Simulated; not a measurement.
**SiGeP (doublet): correlated methods under varied settings**

What do other methods and options give for SiGeP (doublet) at this geometry, and how long do they take?

Program: an electronic-structure code, Gaussian basis. Level of theory: the settings change from run to run. These are calculated values, not measurements.

33 further runs of the same task are left out: 2 for a known fault of the program, 22 that didn't finish, 9 set aside as unsound or not needed.

## Step 1: The geometry

The geometry is a PBE0/def2-TZVP stationary point (not a proven minimum). No spin-orbit coupling is included. The filled d shell of Ge may be among the frozen orbitals whatever the setting's name suggests; the logs give the count.

3 atoms, charge 0, spin multiplicity 2.

Atoms are counted from 1 here; the program's logs count them from 0.

Bond lengths: Ge1–P2 2.192 Å, P2–Si3 2.082 Å. Angles: Ge1–P2–Si3 117.3°.

## Step 2: CASSCF(1,3)/cc-pVDZ

File in.yaml:

```yaml
crystal:
  periodic: [false, false, false]
  atoms:
    - {symbol: Ge, position_ang: [0.000000, 0.163769, 1.239903]}
    - {symbol: P, position_ang: [0.000000, -0.793827, -0.731696]}
    - {symbol: Si, position_ang: [0.000000, 0.451892, -2.399927]}
basis:
  gaussian: {orbitals: cc-pVDZ}
magnetization: {spin_polarized: false, initial_magnetization: 1}
correlation: {active_space: {window: {electrons: 1, orbitals: 3}}}
accuracy: high
output: {forces: true}
```

Started as:

```
$ dft run in.yaml --threads 1 --pin off --events-out ev --progress --plain --max-ram 2393MiB
```

Log:

```text
Functional definition: HF
  name "HF"
  cite "Fock, Z. Phys. 61, 126 (1930) doi:10.1007/BF01340294"
  parent pbe
  exchange = exact_x
  correlation = 0
1273 factors; integrals over basis functions are off by at most 4.4e-9 eV
mean field evaluation 1: about -73603.9793 eV, gradient 1.2e1 eV
mean field evaluation 2: about -73604.2213 eV, gradient 1.2e1 eV
mean field evaluation 4: about -73605.0324 eV, gradient 2.1e0 eV
mean field evaluation 8: about -73605.1299 eV, gradient 6.5e-1 eV
mean field evaluation 16: about -73605.1793 eV, gradient 6.1e-4 eV
mean field evaluation 32: about -73605.0046 eV, gradient 1.0e0 eV
mean field evaluation 64: about -73605.0452 eV, gradient 2.1e-1 eV
mean field evaluation 96: about -73605.1075 eV, gradient 7.0e-1 eV
mean field evaluation 128: about -73605.1786 eV, gradient 6.2e-2 eV
mean field evaluation 160: about -73604.9866 eV, gradient 5.7e-1 eV
mean field evaluation 192: about -73604.7487 eV, gradient 2.0e0 eV
mean field evaluation 224: about -73605.1793 eV, gradient 4.9e-7 eV
mean field -73605.17933474 eV, -2704.9404491693 hartree, gradient 3.8e-8 eV, S^2 0.750000; 12 other end points of the search recorded, 0 dependent functions left out
reference -73605.17933474 eV, -2704.9404491693 hartree; 31, 30 occupied and 32, 33 virtual orbitals, 1273 factors
state -73605.17933474 eV, -2704.9404491693 hartree
the calculation of the forces begins
Total energy: -73605.17933474 eV, -2704.9404491693 hartree
Atom 0 at     0.000000     0.163769     1.239903 Å, force     0.000000     0.626154     1.236094 eV/Å
Atom 1 at     0.000000    -0.793827    -0.731696 Å, force    -0.000000    -0.161392    -1.899305 eV/Å
Atom 2 at     0.000000     0.451892    -2.399927 Å, force     0.000000    -0.464762     0.663211 eV/Å
Dipole moment:    -0.000000     0.216140    -0.058835 e Å
```

It took 87 s on 1 thread of Intel Xeon at 2.50GHz, shared host.

From the report: 3 determinants; active occupations 1.00, 0.00, 0.00. With so small a space the active step adds no correlation: the energy is the mean field's.

## Step 3: MP2 on ROHF/cc-pVDZ

Changes to in.yaml since step 2:

```diff
@@ -9,4 +9,3 @@
 magnetization: {spin_polarized: false, initial_magnetization: 1}
-correlation: {active_space: {window: {electrons: 1, orbitals: 3}}}
+correlation: {method: mp2, electrons: valence}
 accuracy: high
-output: {forces: true}
```

Same command.

Log, cut to the lines that bear on the results:

```text
Functional definition: HF
  name "HF"
  cite "Fock, Z. Phys. 61, 126 (1930) doi:10.1007/BF01340294"
  parent pbe
[...]
1273 factors; integrals over basis functions are off by at most 4.4e-9 eV
[...]
mean field -73605.17933474 eV, -2704.9404491693 hartree, gradient 3.8e-8 eV, S^2 0.750000; 12 other end points of the search recorded, 0 dependent functions left out
[...]
19 core orbitals not correlated: weight in the atoms' cores, before any rotation towards them, 1.000 or more for the frozen orbitals, at most 0.000 for the correlated occupied ones
reference -73605.17933474 eV, -2704.9404491693 hartree; 12, 11 occupied and 32, 33 virtual orbitals, 1273 factors
second order -7.45680109 eV of doubles, -0.07401561 eV of singles
Total energy: -73612.71015144 eV, -2705.2172015784 hartree
```

Run time: 91 s. Hardware: 1 thread of Intel Xeon at 2.50GHz, shared host.

## Step 4: BCCD/STO-3G

File in.yaml:

```yaml
crystal:
  periodic: [false, false, false]
  atoms:
    - {symbol: Ge, position_ang: [0.000000, 0.163769, 1.239903]}
    - {symbol: P, position_ang: [0.000000, -0.793827, -0.731696]}
    - {symbol: Si, position_ang: [0.000000, 0.451892, -2.399927]}
basis:
  gaussian: {orbitals: STO-3G, fitting: {mean_field: def2-universal-jkfit}}
magnetization: {spin_polarized: true, initial_magnetization: 1}
hamiltonian: {xc: {name: PBE0}}
correlation: {method: bccd, electrons: all, diis_vectors: 12}
scf: {omitted_lower_state_checks: [cluster_reference]}
```

Launched as before.

Log, cut to the lines that bear on the results:

```text
Functional definition: PBE0
  name "PBE0"
  cite "Adamo & Barone, J. Chem. Phys. 110, 6158 (1999) doi:10.1063/1.478522"
  cite "Perdew, Burke & Ernzerhof, Phys. Rev. Lett. 77, 3865 (1996) doi:10.1103/PhysRevLett.77.3865"
  parent pbe
[...]
522 factors; integrals over basis functions are off by at most 1.6e-2 eV
[...]
mean field -72819.31930727 eV, -2676.0606258346 hartree, gradient 5.4e-7 eV, S^2 0.848417; 8 other end points of the search recorded, 0 dependent functions left out
reference -72765.77143140 eV, -2674.0927776925 hartree; 31, 30 occupied and 5, 6 virtual orbitals, 522 factors
second order -3.88768839 eV of doubles, -0.67627212 eV of singles
cycle   1  -4.07058449 eV  change    4.9e-1 eV  update   1.6e-1
[...]
cycle  14  -4.57249752 eV  change   -1.7e-5 eV  update   3.9e-5
WARN: the results are in doubt because among natural orbitals full CI differs from the method by -0.145 eV
Total energy: -72770.34392891 eV, -2674.2608138768 hartree
In doubt: among natural orbitals full CI differs from the method by -0.145 eV
Checks for a lower state left out: cluster_reference
```

It took 44 s on 1 thread of Intel Xeon at 2.50GHz, shared host.

From the report: ⟨S²⟩ of the determinant 0.848 (pure doublet: 0.75); correlation -4.5725 eV; largest double amplitude 0.18. The program marks this result as in doubt; its last lines say why.

## Step 5: BCCD(T)/def2-SVP

File in.yaml:

```yaml
crystal:
  periodic: [false, false, false]
  atoms:
    - {symbol: Ge, position_ang: [0.000000, 0.163769, 1.239903]}
    - {symbol: P, position_ang: [0.000000, -0.793827, -0.731696]}
    - {symbol: Si, position_ang: [0.000000, 0.451892, -2.399927]}
basis:
  gaussian: {orbitals: def2-SVP}
magnetization: {spin_polarized: true, initial_magnetization: 1}
hamiltonian: {xc: {name: B3LYP}}
correlation: {method: bccd_t, electrons: outside_noble_gas}
scf: {lower_state_search: off}
```

Same command.

Log, cut to the lines that bear on the results:

```text
Functional definition: B3LYP
  name "B3LYP"
  cite "Stephens, Devlin, Chabalowski & Frisch, J. Phys. Chem. 98, 11623 (1994) doi:10.1021/j100096a001"
  cite "Becke, Phys. Rev. A 38, 3098 (1988) doi:10.1103/PhysRevA.38.3098"
  cite "Lee, Yang & Parr, Phys. Rev. B 37, 785 (1988) doi:10.1103/PhysRevB.37.785"
  cite "Vosko, Wilk & Nusair, Can. J. Phys. 58, 1200 (1980) doi:10.1139/p80-159"
[...]
640 factors; integrals over basis functions are off by at most 1.1e-3 eV
[...]
mean field -73672.30180573 eV, -2707.4071544810 hartree, gradient 7.0e-6 eV, S^2 0.780928; 0 other end points of the search recorded, 0 dependent functions left out
24 core orbitals not correlated: weight in the atoms' cores, before any rotation towards them, 0.999 or more for the frozen orbitals, at most 0.000 for the correlated occupied ones
reference -73592.70908914 eV, -2704.4821760960 hartree; 7, 6 occupied and 37, 38 virtual orbitals, 640 factors
second order -7.47228591 eV of doubles, -0.36290715 eV of singles
cycle   1  -7.71939192 eV  change    1.1e-1 eV  update   1.3e-1
[...]
cycle  15  -8.17587371 eV  change    1.0e-6 eV  update   1.4e-5
perturbative correction -0.52111943 eV, -0.0191507857 hartree
Total energy: -73601.40608227 eV, -2704.8017846986 hartree
Checks for a lower state left out: stability, starts, cluster_reference, orbital_swaps, neighbouring_geometries, increment
```

Run time: 11 s. Hardware: 1 thread of Intel Xeon at 2.50GHz, shared host.

From the report: ⟨S²⟩ of the determinant 0.781 (pure doublet: 0.75); correlation -8.6970 eV; largest double amplitude 0.10.

## Step 6: HF/cc-pVDZ

File in.yaml:

```yaml
crystal:
  periodic: [false, false, false]
  atoms:
    - {symbol: Ge, position_ang: [0.000000, 0.163769, 1.239903]}
    - {symbol: P, position_ang: [0.000000, -0.793827, -0.731696]}
    - {symbol: Si, position_ang: [0.000000, 0.451892, -2.399927]}
basis:
  gaussian: {orbitals: cc-pVDZ}
magnetization: {spin_polarized: false, initial_magnetization: 1}
hamiltonian: {xc: hf}
scf: {lower_state_search: off}
output: {forces: true, orbitals: {seedname: orbitals}}
```

Launched as before.

Log, cut to the lines that bear on the results:

```text
Functional definition: HF
  name "HF"
  cite "Fock, Z. Phys. 61, 126 (1930) doi:10.1007/BF01340294"
  parent pbe
[...]
706 factors; integrals over basis functions are off by at most 9.6e-4 eV
[...]
mean field -73605.17921908 eV, -2704.9404449187 hartree, gradient 2.6e-6 eV, S^2 0.750000; 0 other end points of the search recorded, 0 dependent functions left out
[...]
reference -73605.17921908 eV, -2704.9404449187 hartree; 31, 30 occupied and 32, 33 virtual orbitals, 706 factors
Total energy: -73605.17921908 eV, -2704.9404449187 hartree
Atom 0 at     0.000000     0.163769     1.239903 Å, force     0.000000     0.626191     1.236196 eV/Å
Atom 1 at     0.000000    -0.793827    -0.731696 Å, force    -0.000000    -0.161417    -1.899405 eV/Å
Atom 2 at     0.000000     0.451892    -2.399927 Å, force     0.000000    -0.464774     0.663209 eV/Å
Dipole moment:     0.000000     0.216148    -0.058840 e Å
Checks for a lower state left out: stability, starts, cluster_reference, orbital_swaps, neighbouring_geometries, increment
```

Wall time 5.5 s (1 thread of Intel Xeon at 2.50GHz, shared host).

## Step 7: BCCD on UHF/STO-3G

File in.yaml:

```yaml
crystal:
  periodic: [false, false, false]
  atoms:
    - {symbol: Ge, position_ang: [0.000000, 0.163769, 1.239903]}
    - {symbol: P, position_ang: [0.000000, -0.793827, -0.731696]}
    - {symbol: Si, position_ang: [0.000000, 0.451892, -2.399927]}
basis:
  gaussian: {orbitals: STO-3G}
magnetization: {spin_polarized: true, initial_magnetization: 1}
correlation: {method: bccd, electrons: outside_noble_gas}
scf: {omitted_lower_state_checks: [cluster_reference]}
```

Launched as before.

Log, cut to the lines that bear on the results:

```text
Functional definition: HF
  name "HF"
  cite "Fock, Z. Phys. 61, 126 (1930) doi:10.1007/BF01340294"
  parent pbe
[...]
364 factors; integrals over basis functions are off by at most 1.4e-5 eV
[...]
mean field -72767.10687802 eV, -2674.1418544507 hartree, gradient 8.4e-6 eV, S^2 1.284984; 20 other end points of the search recorded, 0 dependent functions left out
24 core orbitals not correlated, not the lowest: weight in the atoms' cores, before any rotation towards them, 0.925 or more for the frozen orbitals, at most 0.106 for the correlated occupied ones
reference -72767.10687802 eV, -2674.1418544507 hartree; 7, 6 occupied and 5, 6 virtual orbitals, 364 factors
second order -2.01987503 eV of doubles, -0.00000000 eV of singles
cycle   1  -2.42436883 eV  change   -4.0e-1 eV  update   1.3e-1
[...]
cycle  18  -3.08572477 eV  change   -1.1e-5 eV  update   1.1e-5
WARN: the results are in doubt because among natural orbitals full CI differs from the method by -0.158 eV
Total energy: -72770.19260279 eV, -2674.2552527443 hartree
In doubt: among natural orbitals full CI differs from the method by -0.158 eV
Checks for a lower state left out: cluster_reference
```

It took 29 s on 1 thread of Intel Xeon at 2.50GHz, shared host.

From the report: ⟨S²⟩ of the determinant 1.285 (pure doublet: 0.75); correlation -3.0857 eV; largest double amplitude 0.18. The determinant is far from a pure spin state, so its energy mixes those of several spin states (harmless only where they are near-degenerate, as at dissociation). The program marks this result as in doubt; its last lines say why.

## Step 8: BCCD/cc-pVDZ

Changes to in.yaml since step 7:

```diff
@@ -7,5 +7,5 @@
 basis:
-  gaussian: {orbitals: STO-3G}
+  gaussian: {orbitals: cc-pVDZ}
 magnetization: {spin_polarized: true, initial_magnetization: 1}
+hamiltonian: {xc: {name: r2SCAN}}
 correlation: {method: bccd, electrons: outside_noble_gas}
-scf: {omitted_lower_state_checks: [cluster_reference]}
```

The command is unchanged.

Log, cut to the lines that bear on the results:

```text
Functional definition: r2SCAN
  name "r2SCAN"
  cite "Furness, Kaplan, Ning, Perdew & Sun, J. Phys. Chem. Lett. 11, 8208 (2020) doi:10.1021/acs.jpclett.0c02405"
  cite "Furness, Kaplan, Ning, Perdew & Sun, J. Phys. Chem. Lett. 11, 9248 (2020) doi:10.1021/acs.jpclett.0c03077"
  parent r2scan
[...]
706 factors; integrals over basis functions are off by at most 9.6e-4 eV
[...]
mean field -73680.14306019 eV, -2707.6953152674 hartree, gradient 8.1e-6 eV, S^2 0.792357; 12 other end points of the search recorded, 0 dependent functions left out
24 core orbitals not correlated: weight in the atoms' cores, before any rotation towards them, 0.999 or more for the frozen orbitals, at most 0.000 for the correlated occupied ones
reference -73604.62645476 eV, -2704.9201312049 hartree; 7, 6 occupied and 32, 33 virtual orbitals, 706 factors
second order -7.55853648 eV of doubles, -0.36190521 eV of singles
cycle   1  -7.76731375 eV  change    1.5e-1 eV  update   1.4e-1
[...]
cycle  16  -8.24165925 eV  change    3.4e-6 eV  update   9.5e-6
WARN: the results are in doubt because among natural orbitals full CI differs from the method by -0.081 eV
Total energy: -73612.86811402 eV, -2705.2230065961 hartree
In doubt: among natural orbitals full CI differs from the method by -0.081 eV
```

Wall time 82 s (1 thread of Intel Xeon at 2.50GHz, shared host).

From the report: ⟨S²⟩ of the determinant 0.792 (pure doublet: 0.75); correlation -8.2417 eV; largest double amplitude 0.09. Mind the lines of doubt at the end of the log.

## Step 9: CASCI(7,7)/STO-3G

File in.yaml:

```yaml
crystal:
  periodic: [false, false, false]
  atoms:
    - {symbol: Ge, position_ang: [0.000000, 0.163769, 1.239903]}
    - {symbol: P, position_ang: [0.000000, -0.793827, -0.731696]}
    - {symbol: Si, position_ang: [0.000000, 0.451892, -2.399927]}
basis:
  gaussian: {orbitals: STO-3G}
magnetization: {spin_polarized: false, initial_magnetization: 1}
hamiltonian: {pseudopotentials: {relativity: scalar}}
correlation: {active_space: {window: {electrons: 7, orbitals: 7}, fixed_orbitals: true, states: [{multiplicity: 2, weights: [0.5, 1, 1, 0.5]}, {multiplicity: 4, weights: [1]}], root: 2}}
accuracy: high
scf: {lower_state_search: off}
```

The command is unchanged.

Log, cut to the lines that bear on the results:

```text
Functional definition: HF
  name "HF"
  cite "Fock, Z. Phys. 61, 126 (1930) doi:10.1007/BF01340294"
  parent pbe
[...]
563 factors; integrals over basis functions are off by at most 1.8e-8 eV
[...]
mean field -73253.36088468 eV, -2692.0113596008 hartree, gradient 4.9e-8 eV, S^2 0.750000; 0 other end points of the search recorded, 0 dependent functions left out
reference -73253.36088468 eV, -2692.0113596008 hartree; 31, 30 occupied and 5, 6 virtual orbitals, 563 factors
state -73255.36091563 eV, -2692.0848593825 hartree
state -73254.90334295 eV, -2692.0680438966 hartree
state -73254.37432423 eV, -2692.0486028170 hartree
state -73253.55229898 eV, -2692.0183939465 hartree
state -73252.94632396 eV, -2691.9961247752 hartree
Total energy: -73254.37432423 eV, -2692.0486028170 hartree
Relativity: scalar
Checks for a lower state left out: stability, starts, cluster_reference, orbital_swaps, neighbouring_geometries, increment
```

Wall time 2.1 s (1 thread of Intel Xeon at 2.50GHz, shared host).

From the report: 617 determinants; active occupations (of the averaged states) 1.94, 1.78, 1.70, 0.56, 0.52, 0.30, 0.20.

## Step 10: CASSCF(1,2)/cc-pVDZ

File in.yaml:

```yaml
crystal:
  periodic: [false, false, false]
  atoms:
    - {symbol: Ge, position_ang: [0.000000, 0.163769, 1.239903]}
    - {symbol: P, position_ang: [0.000000, -0.793827, -0.731696]}
    - {symbol: Si, position_ang: [0.000000, 0.451892, -2.399927]}
basis:
  gaussian: {orbitals: cc-pVDZ, fitting: {mean_field: def2-universal-jkfit}}
magnetization: {spin_polarized: false, initial_magnetization: 1}
correlation: {active_space: {window: {electrons: 1, orbitals: 2}}}
accuracy: high
output: {forces: true}
```

Same command.

Log, cut to the lines that bear on the results:

```text
Functional definition: HF
  name "HF"
  cite "Fock, Z. Phys. 61, 126 (1930) doi:10.1007/BF01340294"
  parent pbe
[...]
522 factors; integrals over basis functions are off by at most 1.6e-2 eV
[...]
mean field -73605.17669494 eV, -2704.9403521582 hartree, gradient 3.3e-8 eV, S^2 0.750000; 12 other end points of the search recorded, 0 dependent functions left out
reference -73605.17669494 eV, -2704.9403521582 hartree; 31, 30 occupied and 32, 33 virtual orbitals, 522 factors
state -73605.17669494 eV, -2704.9403521582 hartree
[...]
Total energy: -73605.17669494 eV, -2704.9403521582 hartree
Atom 0 at     0.000000     0.163769     1.239903 Å, force    -0.000000     0.625877     1.236551 eV/Å
Atom 1 at     0.000000    -0.793827    -0.731696 Å, force     0.000000    -0.160329    -1.900025 eV/Å
Atom 2 at     0.000000     0.451892    -2.399927 Å, force    -0.000000    -0.465548     0.663474 eV/Å
Dipole moment:     0.000000     0.216272    -0.058956 e Å
```

Wall time 51 s (1 thread of Intel Xeon at 2.50GHz, shared host).

From the report: 2 determinants; active occupations 1.00, 0.00. With so small a space the active step adds no correlation: the energy is the mean field's.

## Step 11: All runs side by side

 † marks a result that the program doubts.

```csv
level,correlated,functions,energy (eV),time
"CASSCF(1,3)/cc-pVDZ",,63,-73605.1793,87 s
MP2 on ROHF/cc-pVDZ,valence,63,-73612.7102,91 s
BCCD/STO-3G (on PBE0 orbitals) †,all,36,-72770.3439,44 s
BCCD(T)/def2-SVP (on B3LYP orbitals),outside noble gas,68,-73601.4061,11 s
HF/cc-pVDZ,,63,-73605.1792,5.5 s
BCCD on UHF/STO-3G †,outside noble gas,36,-72770.1926,29 s
BCCD/cc-pVDZ (on r2SCAN orbitals) †,outside noble gas,63,-73612.8681,82 s
"CASCI(7,7)/STO-3G (excited root 2 of an average, relativity set)",,36,-73254.3743,2.1 s
"CASSCF(1,2)/cc-pVDZ",,63,-73605.1767,51 s
```

## Step 12: Outcome

| quantity | value |
| --- | --- |
| runs | 9 |
| quickest | CASCI(7,7)/STO-3G (excited root 2 of an average, relativity set), 2.1 s |
| slowest | MP2 on ROHF/cc-pVDZ, 91 s |

What this shows: Total energies in different bases, with other cores or another treatment of relativity can't be set against each other. MP2 on ROHF/cc-pVDZ took 43 times as long as CASCI(7,7)/STO-3G (excited root 2 of an average, relativity set); the jobs differ in more than the method.
